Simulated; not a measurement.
**C₈H₁₆F₄HfO₂: the relaxed shape and its frontier levels**

Aim: characterise C₈H₁₆F₄HfO₂ as a singlet: its structure, frontier levels and distribution of charge.

The runs use an electronic-structure code, Gaussian basis; RKS PBE0-D4/def2-TZVP.

Plan: a search for the lowest solution at PBE-D4/def2-SVP; a single point at PBE0-D4/def2-TZVP.

2 further runs of the same task are left out: 2 set aside as unsound or not needed.

### 1 The relaxed structure

The geometry is that of the singlet, from an earlier relaxation (r2SCAN-D4/def2-SVP).

31 atoms, charge 0, spin multiplicity 1.

Atoms are counted from 1 here; the program's logs count them from 0.

Bond lengths: C1–C2 1.518 Å, C1–O14 1.463 Å, C1–H16 1.097 Å, C1–H17 1.102 Å, C2–C3 1.529 Å, C2–H18 1.101 Å, C2–H19 1.104 Å, C3–C4 1.518 Å, C3–H20 1.104 Å, C3–H21 1.100 Å, C4–O14 1.463 Å, C4–H22 1.097 Å, C4–H23 1.102 Å, C5–C6 1.517 Å, C5–O15 1.464 Å, C5–H24 1.097 Å, C5–H25 1.103 Å, C6–C7 1.529 Å and more. Angles: C2–C1–O14 104.2°, C2–C1–H16 115.3°, C2–C1–H17 112.8°, O14–C1–H16 107.9°, O14–C1–H17 107.8°, H16–C1–H17 108.6°, C1–C2–C3 102.1°, C1–C2–H18 112.1°, C1–C2–H19 110.4°, C3–C2–H18 113.7°, C3–C2–H19 110.4°, H18–C2–H19 108.1°, C2–C3–C4 102.2°, C2–C3–H20 110.4°, C2–C3–H21 113.7°, C4–C3–H20 110.5°, C4–C3–H21 112.0°, H20–C3–H21 108.1° and more.

As a file:

```mol
C8H16F4HfO2
  3D, bonds by distance, orders not assigned

 31 32  0  0  0  0  0  0  0  0999 V2000
    1.0180   -1.4841    2.7998 C   0  0
    0.7804   -1.2550    4.2812 C   0  0
   -0.7419   -1.1254    4.3447 C   0  0
   -1.0434   -0.2887    3.1143 C   0  0
    0.8280    1.6943   -2.6842 C   0  0
    0.7074    1.5825   -4.1928 C   0  0
   -0.7154    1.0496   -4.3631 C   0  0
   -0.8091    0.0260   -3.2458 C   0  0
    1.4634   -1.4004    0.0764 F   0  0
   -1.5315    0.9091    0.6861 F   0  0
    1.2125    1.4283    0.0281 F   0  0
   -1.1966   -1.4017   -0.9144 F   0  0
   -0.0117   -0.1086   -0.0306 Hf  0  0
   -0.0279   -0.6991    2.1441 O   0  0
    0.0195    0.5852   -2.1762 O   0  0
    1.9869   -1.1364    2.4209 H   0  0
    0.8834   -2.5374    2.5043 H   0  0
    1.1804   -2.0758    4.8958 H   0  0
    1.2604   -0.3162    4.6076 H   0  0
   -1.2159   -2.1189    4.2621 H   0  0
   -1.1064   -0.6484    5.2668 H   0  0
   -2.0287   -0.4583    2.6619 H   0  0
   -0.9211    0.7920    3.2919 H   0  0
    1.8425    1.5806   -2.2819 H   0  0
    0.3974    2.6307   -2.2923 H   0  0
    0.8804    2.5476   -4.6924 H   0  0
    1.4399    0.8564   -4.5861 H   0  0
   -1.4508    1.8580   -4.2074 H   0  0
   -0.9046    0.6011   -5.3504 H   0  0
   -1.8153   -0.1373   -2.8420 H   0  0
   -0.3801   -0.9498   -3.5264 H   0  0
  1  2  8  0
  1 14  8  0
  1 16  8  0
  1 17  8  0
  2  3  8  0
  2 18  8  0
  2 19  8  0
  3  4  8  0
  3 20  8  0
  3 21  8  0
  4 14  8  0
  4 22  8  0
  4 23  8  0
  5  6  8  0
  5 15  8  0
  5 24  8  0
  5 25  8  0
  6  7  8  0
  6 26  8  0
  6 27  8  0
  7  8  8  0
  7 28  8  0
  7 29  8  0
  8 15  8  0
  8 30  8  0
  8 31  8  0
  9 13  8  0
 10 13  8  0
 11 13  8  0
 12 13  8  0
 13 14  8  0
 13 15  8  0
M  END
```

Hf takes a core potential in the def2 sets. No spin-orbit coupling is included.

Bonds by kind at the end (by distance):

| bond | count | shortest (Å) | longest (Å) |
| --- | --- | --- | --- |
| C–C | 6 | 1.517 | 1.529 |
| C–O | 4 | 1.463 | 1.464 |
| F–Hf | 4 | 1.964 | 1.966 |
| Hf–O | 2 | 2.254 | 2.255 |
| C–H | 16 | 1.096 | 1.104 |

### 2 Searching for the lowest solution, PBE-D4/def2-SVP

start.molden holds the orbitals of an earlier run on this state, given as this run's starting guess.

Contents of in.yaml:

```yaml
crystal:
  periodic: [false, false, false]
  atoms:
    - {symbol: C, position_ang: [1.017978, -1.484108, 2.799783]}
    - {symbol: C, position_ang: [0.780397, -1.255011, 4.281158]}
    - {symbol: C, position_ang: [-0.741944, -1.125438, 4.344707]}
    - {symbol: C, position_ang: [-1.043378, -0.288686, 3.114338]}
    - {symbol: C, position_ang: [0.827998, 1.694320, -2.684230]}
    - {symbol: C, position_ang: [0.707360, 1.582484, -4.192765]}
    - {symbol: C, position_ang: [-0.715402, 1.049560, -4.363129]}
    - {symbol: C, position_ang: [-0.809091, 0.026025, -3.245850]}
    - {symbol: F, position_ang: [1.463410, -1.400402, 0.076388]}
    - {symbol: F, position_ang: [-1.531479, 0.909147, 0.686103]}
    - {symbol: F, position_ang: [1.212464, 1.428296, 0.028135]}
    - {symbol: F, position_ang: [-1.196565, -1.401696, -0.914394]}
    - {symbol: Hf, position_ang: [-0.011671, -0.108553, -0.030643]}
    - {symbol: O, position_ang: [-0.027909, -0.699079, 2.144071]}
    - {symbol: O, position_ang: [0.019458, 0.585171, -2.176195]}
    - {symbol: H, position_ang: [1.986870, -1.136380, 2.420913]}
    - {symbol: H, position_ang: [0.883356, -2.537355, 2.504344]}
    - {symbol: H, position_ang: [1.180439, -2.075773, 4.895818]}
    - {symbol: H, position_ang: [1.260445, -0.316171, 4.607609]}
    - {symbol: H, position_ang: [-1.215897, -2.118870, 4.262063]}
    - {symbol: H, position_ang: [-1.106395, -0.648373, 5.266829]}
    - {symbol: H, position_ang: [-2.028739, -0.458330, 2.661888]}
    - {symbol: H, position_ang: [-0.921090, 0.791975, 3.291949]}
    - {symbol: H, position_ang: [1.842452, 1.580581, -2.281858]}
    - {symbol: H, position_ang: [0.397439, 2.630732, -2.292287]}
    - {symbol: H, position_ang: [0.880449, 2.547577, -4.692446]}
    - {symbol: H, position_ang: [1.439940, 0.856370, -4.586105]}
    - {symbol: H, position_ang: [-1.450836, 1.857998, -4.207353]}
    - {symbol: H, position_ang: [-0.904626, 0.601096, -5.350361]}
    - {symbol: H, position_ang: [-1.815340, -0.137303, -2.842035]}
    - {symbol: H, position_ang: [-0.380103, -0.949813, -3.526416]}
basis:
  gaussian: {orbitals: def2-SVP, initial_orbitals: start.molden}
hamiltonian: {xc: pbe, dispersion: d4}
output: {orbitals: {seedname: orbitals}}
```

The run is started by

```sh
dft run in.yaml --threads 2 --pin off --events-out ev --progress --plain --max-ram 22528MiB --backend cuda --devices 0, --max-vram 18GiB
```

What it wrote:

```text
Functional definition: PBE
  name "PBE"
  cite "Perdew, Burke & Ernzerhof, Phys. Rev. Lett. 77, 3865 (1996) doi:10.1103/PhysRevLett.77.3865"
  parent pbe
  parameter kappa = 0.804
  parameter beta = 0.06672455060314922
  exchange = pbe_x(kappa = kappa, mu = beta*pi^2/3)
  correlation = pbe_c(beta = beta)
3384 factors; their error is unknown
mean field evaluation 1: about -24792.1407 eV, gradient 9.1e0 eV
mean field evaluation 2: about -24792.3373 eV, gradient 1.6e-1 eV
mean field evaluation 4: about -24792.1183 eV, gradient 5.8e-4 eV
mean field evaluation 8: about -24768.6430 eV, gradient 1.1e2 eV
mean field evaluation 16: about -24792.3309 eV, gradient 3.6e-1 eV
mean field -24792.11830484 eV, -911.0935430015 hartree, gradient 1.8e-5 eV, S^2 0.000000; 1 other end points of the search recorded, 0 dependent functions left out
reference -24792.11839169 eV, -911.0935461933 hartree; 64, 64 occupied and 244, 244 virtual orbitals, 3384 factors
Total energy: -24792.92103448 eV, -911.1230427718 hartree
```

Run time: 5 s. Hardware: 1 × H100 (card shared with other runs) with 2 threads of AMD EPYC 7R13, shared host; peak host memory 0.95 GiB.

HOMO -6.80 eV, LUMO 0.02 eV.

### 3 Single point, PBE0-D4/def2-TZVP

in.yaml, as its differences from that of step 2:

```diff
@@ -35,4 +35,5 @@
 basis:
-  gaussian: {orbitals: def2-SVP, initial_orbitals: start.molden}
-hamiltonian: {xc: pbe, dispersion: d4}
+  gaussian: {orbitals: def2-TZVP, fitting: {mean_field: def2-universal-jkfit}, initial_orbitals: start.molden}
+hamiltonian: {xc: pbe0, dispersion: d4}
+scf: {omitted_lower_state_checks: [starts]}
 output: {orbitals: {seedname: orbitals}}
```

Same command.

What it wrote, cut to the lines that bear on the results:

```text
Functional definition: PBE0
  name "PBE0"
  cite "Adamo & Barone, J. Chem. Phys. 110, 6158 (1999) doi:10.1063/1.478522"
  cite "Perdew, Burke & Ernzerhof, Phys. Rev. Lett. 77, 3865 (1996) doi:10.1103/PhysRevLett.77.3865"
  parent pbe
[...]
1577 factors; integrals over basis functions are off by at most 1.6e0 eV
[...]
mean field -24819.80393518 eV, -912.1109711507 hartree, gradient 1.5e-5 eV, S^2 0.000000; 0 other end points of the search recorded, 0 dependent functions left out
reference -24819.80399006 eV, -912.1109731672 hartree; 64, 64 occupied and 506, 506 virtual orbitals, 1577 factors
Total energy: -24820.49108981 eV, -912.1362236176 hartree
Checks for a lower state left out: starts
```

Wall time 4.9 s (1 × H100 (card shared with other runs) with 2 threads of AMD EPYC 7R13, shared host); peak host memory 0.97 GiB.

From the report: HOMO -8.50 eV, LUMO 0.51 eV.

Mulliken charges, from this run's orbitals:

C1 -0.10; C2 -0.17; C3 -0.17; C4 -0.10; C5 -0.10; C6 -0.17; C7 -0.18; C8 -0.10; F9 -0.49; F10 -0.49; F11 -0.50; F12 -0.49; Hf13 1.55; O14 -0.30; O15 -0.30; H16 0.16; H17 0.13; H18 0.13; H19 0.12; H20 0.11; H21 0.13; H22 0.15; H23 0.13; H24 0.16; H25 0.13; H26 0.13; H27 0.11; H28 0.12; H29 0.13; H30 0.16; H31 0.13

Largest Mayer bond orders: C1–C2 1.01; C5–C6 1.01; C7–C8 1.01; C3–C4 1.01; C2–C3 0.99; C6–C7 0.99; C1–H17 0.97; C4–H23 0.97; C5–H25 0.97; C8–H31 0.97.

### 4 What came out

```
                                         quantity                                             value
                                      point group                                                C1
                     near neighbours of the metal  F 1.96, F 1.96, F 1.97, F 1.96, O 2.25, O 2.26 Å
                  HOMO, LUMO at PBE0-D4/def2-TZVP                                    -8.50, 0.51 eV
charge on the metal (Mulliken, PBE0-D4/def2-TZVP)                                           +1.55 e
```

The metal has 6 near neighbours by the distance rule, from 1.96 to 2.26 Å. No usable vibrations, so a minimum isn't proven. Whether this spin is the lowest isn't tested here. The point group is read from a loosely relaxed geometry; soft torsions can leave it below the true symmetry.
